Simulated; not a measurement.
# CdSnTe2: a line through an energy map, part 2 of 2

Aim: follow the energy of CdSnTe2 (R-3m, No. 166; 4 atoms in the cell) along one coordinate, lattice constant c, with the other held at lattice constant a (and b) = 4.474 Å.

DFT PBEsol, scalar-relativistic, plane waves, PAW. The steps go on from the part before.

## 6. Grid point (4.474 Å, 21.88 Å)

Input file input.yaml:

```yaml
crystal:
  lattice:
    - [2.23695, 1.2915036846, 7.294]
    - [-2.23695, 1.2915036846, 7.294]
    - [0.0, -2.5830073693, 7.294]
  atoms:
    - { symbol: Cd, position: [0.0, 0.0, 0.0] }
    - { symbol: Sn, position: [0.5, 0.5, 0.5] }
    - { symbol: Te, position: [0.7456598273, 0.7456598273, 0.7456598273] }
    - { symbol: Te, position: [0.2543401727, 0.2543401727, 0.2543401727] }
basis:
  ecutwfc: 420
kpoints:
  mp_grid: { grid: [12, 12, 12] }
hamiltonian:
  xc: pbesol
  pseudopotentials: { kind: paw }
scf:
  occupations: { method: gaussian, width: 0.15 }
output:
  forces: true
  stress: true
  eigenvalues: true
```

On the command line:

```console
$ dft run input.yaml --threads 2 --pin off --max-ram 4096MiB --backend cpu --events-out ev --progress --plain --runs-dir out
```

Log, cut to the lines that bear on the results:

```text
Warning: RAYON_NUM_THREADS=2 ignored (pool sized by the plan → 2); use --threads N
[...]
Pseudopotentials: kind: paw
Pseudopotential: Cd, paw, valence charge 20, recommended cutoff 420 eV (normal), Cd.paw
Pseudopotential: Sn, paw, valence charge 14, recommended cutoff 420 eV (normal), Sn.paw
Pseudopotential: Te, paw, valence charge 16, recommended cutoff 420 eV (normal), Te.paw
Functional definition: PBEsol
[...]
Crystal: 4 atoms, lattice volume = 126.435 Å³
Basis set: ecut = 420 eV, 2467 PW (Γ), FFT grids on a1−a3, a2−a3, a3, exchange–correlation on 60×60×108 points (8 copies of the dense FFT grid, shifted against one another)
Bands: 40, of which v1, the nominal top of the filled ones, is band 33 counted from 1 (32 counted from 0)
Symmetry: 12 space group operations
Space group: R-3m (ITA 166), of the structure as read, at distance tolerance 5.0e-5 Å
k-points: 189 of 1728
[...]
SCF iter   1: F=—  HF=-27937.828903 eV  |F-HF|=—  |Δ(HF+E_count)|=         —  Δρ=3.44e-3  dr2=1.84e-2  ethr=1.77e-3  ⟨swp⟩=8.0  Hψ=31128  notcnv=0
[...]
SCF iter   6: F=-27937.822694 eV  HF=-27937.822694 eV  |F-HF|=5.93e-8  |Δ(HF+E_count)|=   1.57e-7  Δρ=5.49e-6  dr2=7.16e-8  ethr=1.52e-10  ⟨swp⟩=10.2  Hψ=35990  notcnv=0
[...]
SCF converged after 6 iterations
Free energy (F): -27937.822694 eV
[...]
E sigma→0 (E₀):  -27937.816685 eV
Entropy (-TS):   -0.012019 eV (-3.005 meV/atom)
Fermi energy:    8.882936 eV
[...]
--- Forces (eV/Å), atoms counted from 1 ---
  atom   1  Cd     0.00000000     0.00000000    -0.00000000
  atom   2  Sn    -0.00000000     0.00000000    -0.00000000
  atom   3  Te     0.00000000     0.00000000    -0.00881965
  atom   4  Te     0.00000000    -0.00000000     0.00881965
[...]
--- Stress (GPa, compression-positive) ---
       -3.580904       0.000000       0.000000
        0.000000      -3.580904       0.000000
        0.000000       0.000000      -3.879509
  P = ⅓ Tr σ = -3.6804 GPa (-36.804 kbar)
--- Band table (eV; the first three rows and the last of 189) ---
[...]
```

Run time: 47 s. Hardware: 2 threads of Arm Neoverse N1, shared host; peak memory 0.87 GiB.

Energy on the map's scale: 34 meV/atom.

## 7. Point (4.474 Å, 22.72 Å)

Edit input.yaml of step 6 so:

```diff
@@ -2,5 +2,5 @@
   lattice:
-    - [2.23695, 1.2915036846, 7.294]
-    - [-2.23695, 1.2915036846, 7.294]
-    - [0.0, -2.5830073693, 7.294]
+    - [2.23695, 1.2915036846, 7.5745333333]
+    - [-2.23695, 1.2915036846, 7.5745333333]
+    - [0.0, -2.5830073693, 7.5745333333]
   atoms:
```

On the command line:

```console
$ dft run input.yaml --threads 2 --pin off --max-ram 4096MiB --backend cpu --events-out ev --progress --plain --runs-dir out
```

Log, cut to the lines that bear on the results:

```text
Warning: RAYON_NUM_THREADS=2 ignored (pool sized by the plan → 2); use --threads N
[...]
[... 5 set-up lines as earlier in the session ...]
[...]
Crystal: 4 atoms, lattice volume = 131.298 Å³
Basis set: ecut = 420 eV, 2569 PW (Γ), FFT grids on a1−a3, a2−a3, a3, exchange–correlation on 60×60×108 points (8 copies of the dense FFT grid, shifted against one another)
Bands: 40, of which v1, the nominal top of the filled ones, is band 33 counted from 1 (32 counted from 0)
[... 1 set-up line as earlier in the session ...]
Space group: R-3m (ITA 166), of the structure as read, at distance tolerance 5.1e-5 Å
k-points: 189 of 1728
[...]
SCF iter   1: F=—  HF=-27937.681539 eV  |F-HF|=—  |Δ(HF+E_count)|=         —  Δρ=3.29e-3  dr2=1.83e-2  ethr=1.77e-3  ⟨swp⟩=7.9  Hψ=31002  notcnv=0
[...]
SCF iter   6: F=-27937.675434 eV  HF=-27937.675434 eV  |F-HF|=4.59e-8  |Δ(HF+E_count)|=   1.57e-7  Δρ=4.78e-6  dr2=5.73e-8  ethr=1.52e-10  ⟨swp⟩=10.1  Hψ=35756  notcnv=0
[...]
SCF converged after 6 iterations
Free energy (F): -27937.675434 eV
[...]
E sigma→0 (E₀):  -27937.669591 eV
Entropy (-TS):   -0.011686 eV (-2.922 meV/atom)
Fermi energy:    8.319860 eV
[...]
--- Forces (eV/Å), atoms counted from 1 ---
  atom   1  Cd    -0.00000000     0.00000000    -0.00000000
  atom   2  Sn    -0.00000000    -0.00000000    -0.00000000
  atom   3  Te     0.00000000     0.00000000    -0.00616075
  atom   4  Te     0.00000000    -0.00000000     0.00616075
[...]
--- Stress (GPa, compression-positive) ---
       -4.318568       0.000000       0.000000
        0.000000      -4.318568       0.000000
        0.000000       0.000000      -5.791665
  P = ⅓ Tr σ = -4.8096 GPa (-48.096 kbar)
--- Band table (eV; the first three rows and the last of 189) ---
[...]
```

Wall time 51 s (2 threads of Arm Neoverse N1, shared host); peak memory 0.89 GiB.

That is 71 meV/atom from the zero.

## 8. Results

What follows sums up all 2 parts.

```
lattice constant c (Å)  step  energy (meV/atom)  slope (meV/atom per Å)  pressure (GPa)  largest force on an atom (eV/Å)
                 19.36     3                 20                     −26             1.4                            0.025
                 20.20     4                  7                      −4            −0.6                            0.011
                 21.04     5                 12                      16            −2.3                            0.003
                 21.88     6                 34                      35            −3.7                            0.009
                 22.72     7                 71                      52            −4.8                            0.006
```

Energies count from the relaxed crystal. Slopes come from the forces (and the stress, where the cell changes), not from differences of energies.

**Reading.** The lowest point of the line is at 20.20 Å, 7 meV/atom from the zero. Energies and slopes round the minimum, fitted together, put the minimum at 20.367 Å, with a curvature of about 25 meV/atom per Å². The highest point computed, at 22.72 Å, lies 64 meV/atom above the lowest. This is one cut through a surface in two coordinates; the map's lowest point lies off it. The runs treat Te without spin-orbit coupling.
